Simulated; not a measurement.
# TaRu: response to strain, displacements and fields, part 2 of 3

This session takes TaRu and sets out to find the equilibrium cell, tighten the relaxation for response calculations, get the zone-centre modes and compute the elastic constants.

DFT LDA, scalar-relativistic, plane waves, PAW.

## Step 4: The relaxation

Contents of input.yaml:

```yaml
crystal:
  lattice:
    - [3.0075490089, 0.0, 0.0]
    - [0.0, 3.0075490089, 0.0]
    - [0.0, 0.0, 3.3510012927]
  atoms:
    - { symbol: Ta, position: [0.5, 0.5, 0.5] }
    - { symbol: Ru, position: [0.0, 0.0, 0.0] }
basis:
  ecutwfc: 420
kpoints:
  mp_grid: { grid: [14, 14, 12] }
hamiltonian:
  xc: lda
scf:
  occupations: { method: gaussian, width: 0.1 }
output:
  forces: true
  stress: true
  eigenvalues: true
  write_density: true
  write_potential: true
  elf: true
  volumetric_format: npy
relax:
  adjacent_minimum: "off"
  f_tol: 0.005
  max_steps: 80
  cell: { stress_tol: 0.05 }
```

Run with:

```console
> dft run input.yaml --threads 1 --pin off --max-ram 2560MiB --backend cpu --events-out ev --progress --plain --runs-dir out
```

The program printed, shortened:

```text
Warning: RAYON_NUM_THREADS=1 ignored (pool sized by the plan → 1); use --threads N
[...]
Pseudopotentials: kind: paw
Pseudopotential: Ta, paw, valence charge 13, recommended cutoff 420 eV (normal), Ta.paw
Pseudopotential: Ru, paw, valence charge 16, recommended cutoff 420 eV (normal), Ru.paw
Functional definition: SPW92
[...]
Crystal: 2 atoms, lattice volume = 30.311 Å³
Basis set: ecut = 420 eV, 595 PW (Γ)
[...]
--- Relaxed structure (3 steps of the walk, 2 accepted, 1 SCFs on fresh bases) ---
  F+E_penalty+E_count = -15441.47144981 eV   max|allowed force component| = 5.916e-31 eV/Å   (the final SCF, on the basis selected at the relaxed cell)
  cell:  # Å, volume = 30.3414 Å³
    - [3.001912909060922, 0.0, 0.0]
    - [0.0, 3.001912909060922, 0.0]
    - [0.0, 0.0, 3.3669670726494276]
  atoms:
    - { symbol: Ta, position: [0.5, 0.5, 0.49999999999999994] }
    - { symbol: Ru, position: [-7.816958908026043e-39, 0.0, 0.0] }
```

Run time: 28 s. Hardware: 1 thread of an x86-64 CPU, shared host; peak memory 0.53 GiB.

The steps of the relaxation:

```
step  energy from step 1 (eV/cell)  largest force component (eV/Å)  pressure (GPa)  volume (Å³)
   1                        0.0000                          0.0000            0.25        30.31
   2                        0.0006                          0.0000           -0.27        30.37
   3                       -0.0006                          0.0000           -0.03        30.34
   4                       -0.0006                          0.0000           -0.03        30.34
```

Step 1 is the start. Step 4 repeats the geometry before it on a plane-wave basis chosen anew for that cell, so its energy need not be comparable with the rows above. Step 2 was tried and not accepted.

|  | before | after | change |
| --- | --- | --- | --- |
| a (Å) | 3.008 | 3.002 | -0.2 % |
| b (Å) | 3.008 | 3.002 | -0.2 % |
| c (Å) | 3.351 | 3.367 | +0.5 % |
| volume (Å³/atom) | 15.16 | 15.17 | +0.1 % |
| shortest distance (Å) | 2.707 | 2.709 | +0.1 % |
| space group (0.01 Å) | P4/mmm | P4/mmm | same |

Forces and stress were held to the start's 16 operations: a distortion of lower symmetry was not tested.

Density in a lattice plane of the grid's cell (edges 3.00 and 3.37 Å, at 0.000 of the third edge), which holds Ru.

Ten even steps from ' ' (0.23 e/Å³) to '@' (10.13 e/Å³):
```
@@@@%%**==::..                  ..::==**%%@@
%%%%##++--::..                  ..::--++##%%
++++==--::..                      ..::--==++
----::....                          ....::--
......                                  ....
                                            
                                            
                                            
                                            
                                            
                                            
                                            
                                            
                                            
......                                  ....
----::....                          ....::--
++++==--::..                      ..::--==++
%%%%##++--::..                  ..::--++##%%
@@@@%%**==::..                  ..::==**%%@@
@@@@%%##++--..                  ..--++##%%@@
```
Columns run along the first of these edges and rows up along the second, over one cell in 22 and 20 even steps from the bottom left corner. Atoms in the plane (fractional): Ru at (1.00, 0.00).

ELF in the same plane.

Values, 12 rows by 10 columns:
```
0.45 0.61 0.58 0.27 0.25 0.39 0.25 0.27 0.58 0.61
0.62 0.61 0.46 0.26 0.33 0.44 0.33 0.26 0.46 0.61
0.39 0.36 0.30 0.32 0.41 0.47 0.41 0.32 0.30 0.36
0.22 0.25 0.32 0.39 0.42 0.43 0.42 0.39 0.32 0.25
0.28 0.31 0.37 0.39 0.37 0.35 0.37 0.39 0.37 0.31
0.32 0.35 0.38 0.37 0.33 0.31 0.33 0.37 0.38 0.35
0.28 0.31 0.37 0.39 0.37 0.35 0.37 0.39 0.37 0.31
0.22 0.25 0.32 0.39 0.42 0.43 0.42 0.39 0.32 0.25
0.39 0.36 0.30 0.32 0.41 0.47 0.41 0.32 0.30 0.36
0.62 0.61 0.46 0.26 0.33 0.44 0.33 0.26 0.46 0.61
0.45 0.61 0.58 0.27 0.25 0.39 0.25 0.27 0.58 0.61
0.14 0.49 0.60 0.27 0.22 0.37 0.22 0.27 0.60 0.49
```
Columns run along the first of these edges and rows up along the second, over one cell in 10 and 12 even steps from the bottom left corner. Atoms in the plane (fractional): Ru at (1.00, 0.00).

Both are smooth fields of the valence electrons: close to the nuclei they are not physical.

Outside the cores ELF peaks at 0.47 between the atoms, 1.7 Å from Ru.

## Step 5: A stricter relaxation, with the smearing for a metal

Response runs need a geometry at rest under their own mesh and occupations; hence this stricter relaxation.

Contents of input.yaml:

```yaml
crystal:
  lattice:
    - [3.0019129091, 0.0, 0.0]
    - [0.0, 3.0019129091, 0.0]
    - [0.0, 0.0, 3.3669670726]
  atoms:
    - { symbol: Ta, position: [0.5, 0.5, 0.5] }
    - { symbol: Ru, position: [0.0, 0.0, 0.0] }
basis:
  ecutwfc: 420
kpoints:
  mp_grid: { grid: [14, 14, 12] }
hamiltonian:
  xc: lda
scf:
  occupations: { method: fermi_dirac, width: 0.15 }
output:
  forces: true
  stress: true
  eigenvalues: true
relax:
  adjacent_minimum: "off"
  f_tol: 0.001
  max_steps: 60
  cell: { stress_tol: 0.01 }
```

Run with:

```console
> dft run input.yaml --threads 1 --pin off --max-ram 2560MiB --backend cpu --events-out ev --progress --plain --runs-dir out
```

The program printed, shortened:

```text
Warning: RAYON_NUM_THREADS=1 ignored (pool sized by the plan → 1); use --threads N
[...]
[... 4 set-up lines as earlier in the session ...]
[...]
Crystal: 2 atoms, lattice volume = 30.341 Å³
Basis set: ecut = 420 eV, 595 PW (Γ)
[...]
--- Relaxed structure (5 steps of the walk, 4 accepted, 1 SCFs on fresh bases) ---
  F+E_penalty+E_count = -15441.53420948 eV   max|allowed force component| = 1.775e-30 eV/Å   (the final SCF, on the basis selected at the relaxed cell)
  cell:  # Å, volume = 30.3760 Å³
    - [3.0060130845051787, -9.195823936954615e-35, 0.0]
    - [-7.240806249570563e-37, 3.0060130845051787, 0.0]
    - [0.0, 0.0, 3.3616253963754734]
  atoms:
    - { symbol: Ta, position: [0.5, 0.5, 0.49999999999999994] }
    - { symbol: Ru, position: [9.397962324027937e-37, -1.3313779959039577e-37, 0.0] }
```

It took 45 s on 1 thread of an x86-64 CPU, shared host; peak memory 0.53 GiB.

Relaxation path:

| step | E - E(step 1) (eV/cell) | largest force component (eV/Å) | pressure (GPa) | volume (Å³) |
| --- | --- | --- | --- | --- |
| 1 | 0.0000 | 0.0000 | 0.33 | 30.34 |
| 2 | 0.0001 | 0.0000 | -0.71 | 30.45 |
| 3 | -0.0001 | 0.0000 | -0.03 | 30.38 |
| 4 | -0.0001 | 0.0000 | -0.01 | 30.38 |
| 5 | -0.0001 | 0.0000 | 0.00 | 30.38 |
| 6 | -0.0001 | 0.0000 | 0.00 | 30.38 |

Step 1 is the start. Step 6 repeats the geometry before it on a plane-wave basis chosen anew for that cell, so its energy need not be comparable with the rows above. Step 2 was tried and not accepted.

|  | before | after | change |
| --- | --- | --- | --- |
| a (Å) | 3.002 | 3.006 | +0.1 % |
| b (Å) | 3.002 | 3.006 | +0.1 % |
| c (Å) | 3.367 | 3.362 | -0.2 % |
| volume (Å³/atom) | 15.17 | 15.19 | +0.1 % |
| shortest distance (Å) | 2.709 | 2.710 | 0.0 % |
| space group (0.01 Å) | P4/mmm | P4/mmm | same |

Forces and stress were held to the start's 16 operations: a distortion of lower symmetry was not tested.

## Step 6: Zone-centre modes

Contents of input.yaml:

```yaml
crystal:
  lattice:
    - [3.0060130845, 0.0, 0.0]
    - [0.0, 3.0060130845, 0.0]
    - [0.0, 0.0, 3.3616253964]
  atoms:
    - { symbol: Ta, position: [0.5, 0.5, 0.5] }
    - { symbol: Ru, position: [0.0, 0.0, 0.0] }
basis:
  ecutwfc: 420
kpoints:
  mp_grid: { grid: [14, 14, 12] }
hamiltonian:
  xc: lda
scf:
  occupations: { method: fermi_dirac, width: 0.15 }
output:
  eigenvalues: true
phonons:
  method: dfpt
  eigenvectors: true
```

Run with:

```console
> dft run input.yaml --threads 1 --pin off --max-ram 2560MiB --backend cpu --events-out ev --progress --plain --runs-dir out
```

The program printed:

```text
Warning: RAYON_NUM_THREADS=1 ignored (pool sized by the plan → 1); use --threads N
zone centre: on kpoints.mp_grid the ground state, and the responses unless they are solved on pairs of k-points, stand on 448 of the mesh's 2352 k-points, reduced under 8 symmetry operations, with k and −k counted as one. Each operation leaves every solved displacement unchanged or reverses it
[... 7 set-up lines as earlier in the session ...]
Crystal: 2 atoms, lattice volume = 30.376 Å³
Basis set: ecut = 420 eV, 595 PW (Γ), exchange–correlation on 48×48×48 points (8 copies of the dense FFT grid, shifted against one another)
Bands: 19, of which v1, the nominal top of the filled ones, is band 15 counted from 1 (14 counted from 0)
[... 1 set-up line as earlier in the session ...]
k-points: 448 of 2352 (irreducible under 8 space group operations)
[... 10 set-up lines as earlier in the session ...]
SCF iter   1: F=—  HF=-15441.539138 eV  |F-HF|=—  |Δ(HF+E_count)|=         —  Δρ=1.10e-2  dr2=4.55e-2  ethr=1.77e-3  ⟨swp⟩=5.0  Hψ=35945  notcnv=0
preconditioner: auto → none  [metal: Δε(μ)=0.002 eV  Ē_g=5.776 eV  σ=0.150 eV  W_gap=0.00  n_scr=6 (ndim 8)  ℏωp=24.3 eV  f_vac=0.000  D(μ)=1.88/eV (n_scr^D=18)  sad-step TF]
SCF iter   2: F=—  HF=-15441.536883 eV  |F-HF|=—  |Δ(HF+E_count)|=   2.26e-3  Δρ=6.86e-3  dr2=2.16e-2  ethr=1.57e-4  ⟨swp⟩=1.1  Hψ=12134  notcnv=0
SCF iter   3: F=—  HF=-15441.534312 eV  |F-HF|=—  |Δ(HF+E_count)|=   2.57e-3  Δρ=1.25e-3  dr2=5.27e-4  ethr=7.45e-5  ⟨swp⟩=1.2  Hψ=8630  notcnv=0
SCF iter   4: F=—  HF=-15441.534211 eV  |F-HF|=—  |Δ(HF+E_count)|=   1.02e-4  Δρ=2.80e-4  dr2=9.53e-6  ethr=1.82e-6  ⟨swp⟩=2.0  Hψ=14564  notcnv=0
SCF iter   5: F=—  HF=-15441.534210 eV  |F-HF|=—  |Δ(HF+E_count)|=   1.25e-7  Δρ=4.37e-5  dr2=3.20e-7  ethr=3.28e-8  ⟨swp⟩=2.0  Hψ=13955  notcnv=0
SCF iter   6: F=—  HF=-15441.534210 eV  |F-HF|=—  |Δ(HF+E_count)|=   2.88e-7  Δρ=7.51e-6  dr2=1.16e-8  ethr=1.10e-9  ⟨swp⟩=2.0  Hψ=15060  notcnv=0
SCF iter   7: F=—  HF=-15441.534210 eV  |F-HF|=—  |Δ(HF+E_count)|=   2.77e-9  Δρ=1.39e-6  dr2=1.93e-10  ethr=4.01e-11  ⟨swp⟩=2.6  Hψ=14445  notcnv=0
SCF iter   8: F=—  HF=-15441.534210 eV  |F-HF|=—  |Δ(HF+E_count)|=  2.00e-11  Δρ=3.13e-7  dr2=2.61e-11  ethr=1.00e-12  ⟨swp⟩=6.0  Hψ=39576  notcnv=0
SCF iter   9: F=-15441.534210 eV  HF=-15441.534210 eV  |F-HF|=3.64e-12  |Δ(HF+E_count)|=  5.46e-12  Δρ=2.87e-8  dr2=8.42e-14  ethr=1.00e-12  ⟨swp⟩=5.2  Hψ=33816  notcnv=0
SCF 1 converged in 9 iterations: F = -15441.534210 eV  dr2 = 8.42e-14
DFPT response loops at Γ: preconditioner auto → Kerker (q_TF=auto, 2.707 Å⁻¹) (partly filled bands, converged f_vac=0.000); β = 1.00, the filter's whole step (`scf.mixing.beta` (0.50) is not read by the response loops under this deck's `scf.mixing.preconditioner`; to damp them name `kerker` or `kerker_dos`, under which they read `scf.mixing.beta`, and type it under 1.00, their step now; both keys bind the ground state too); Broyden in place of MSR1
SCF converged after 9 iterations
Free energy (F): -15441.534210 eV
Harris-Foulkes:  -15441.534210 eV  (|F-HF|=3.64e-12)
Internal energy: -15441.398583 eV  (E = F + TS)
E sigma→0 (E₀):  -15441.466397 eV
Entropy (-TS):   -0.135627 eV (-67.813 meV/atom)
Fermi energy:    22.045006 eV
--- Per-component energies (eV) ---
  E_band       = -152.722154
  E_kinetic    = 883.998688
  E_local      = -1873.043840  (includes V_loc(G=0)·N_el)
  E_nonlocal   = 369.260374
  E_hartree    = 627.587764
  E_xc         = -407.693450
  E_vxc        = -444.683174  (∫ρ·V_xc dr)
  E_paw        = -11490.661426  (= ΣΔE_a)
  E_vpaw       = -343.429636  (= ΣTr[D̂ρ^β])
  E_aug_tail   = -0.000095  (compensation charges beyond the density's cutoff)
  E_ewald      = -3551.677186
  E_core_change = 0.830588  (= ΣΔE_core)
  E_smearing   = -0.135627  (= −TS)
  E_closure    = 0.000000  (closes the sum)
  Σ components = -15441.534210   (vs F -15441.534210, Δ=0.00e0)
--- Band table (eV; the first three rows and the last of 448) ---
  k-point 0: bands = ["-50.7484", "-46.1541", "-20.8376", "-20.7534", "-20.7534", "-12.6044", "-12.4377", "-12.4377", "13.2418", "15.9100", "16.1651", "19.5975", "19.5975", "20.5696", "22.4689", "23.9650", "26.6310", "26.7688", "26.7688"]
  k-point 1: bands = ["-50.7479", "-46.1541", "-20.8399", "-20.7525", "-20.7525", "-12.6200", "-12.4388", "-12.4388", "13.3817", "16.0090", "16.2338", "19.6219", "19.6219", "20.6083", "22.2988", "23.9416", "26.3628", "26.3628", "26.5460"]
  k-point 2: bands = ["-50.7467", "-46.1541", "-20.8461", "-20.7500", "-20.7500", "-12.6622", "-12.4417", "-12.4417", "13.7888", "16.2858", "16.4372", "19.6969", "19.6969", "20.7186", "21.8315", "23.8380", "25.4878", "25.4878", "26.3117"]
  k-point 447: bands = ["-50.7120", "-46.0984", "-20.9131", "-20.9131", "-20.8398", "-12.9212", "-12.9212", "-12.7234", "18.1054", "18.5948", "18.5948", "18.6945", "19.4391", "19.4391", "21.7004", "22.4581", "25.9101", "27.5340", "29.9349"]
--- Phonons (Γ-DFPT): 4 representative perturbations + reference, on 448 of 2352 k-points (Σ response iterations 12) ---
  k mesh reduced under 8 symmetry operations, with k and −k counted as one. Each operation leaves every solved displacement unchanged or reverses it
  ASR residual: 2.034e-3 → 0.000e0 eV/Å²; symmetrization residual: 9.002e-6 eV/Å²
  ASR residual per site (eV/Å²): 1.27e-3 2.03e-3
  Γ frequencies (cm⁻¹): 0.00 0.00 0.00 150.80 154.77 154.77
  non-analytic LO–TO correction: not included (Born effective charges unavailable; polar crystals: no LO–TO splitting at Γ)
```

Run time: 94 s. Hardware: 1 thread of an x86-64 CPU, shared host; peak memory 1.1 GiB.

The optical modes at Γ, the three translations left out (i: imaginary):

```csv
cm⁻¹,meV,modes
151,18.7,1
155,19.2,2
```

Displacements in the lowest optical mode (151 cm⁻¹), eigenvector over the root of the mass, scaled so that the longest move is 1.

```csv
atom,x,y,z
Ta1,0.00,0.00,0.56
Ru2,0.00,0.00,-1.00
```

Displacements in the highest mode (155 cm⁻¹), eigenvector over the root of the mass, scaled so that the longest move is 1. It is one member of a degenerate level, so its direction within the level is arbitrary.

```csv
atom,x,y,z
Ta1,0.54,-0.16,0.00
Ru2,-0.96,0.28,0.00
```

[end of part 2 of 3]
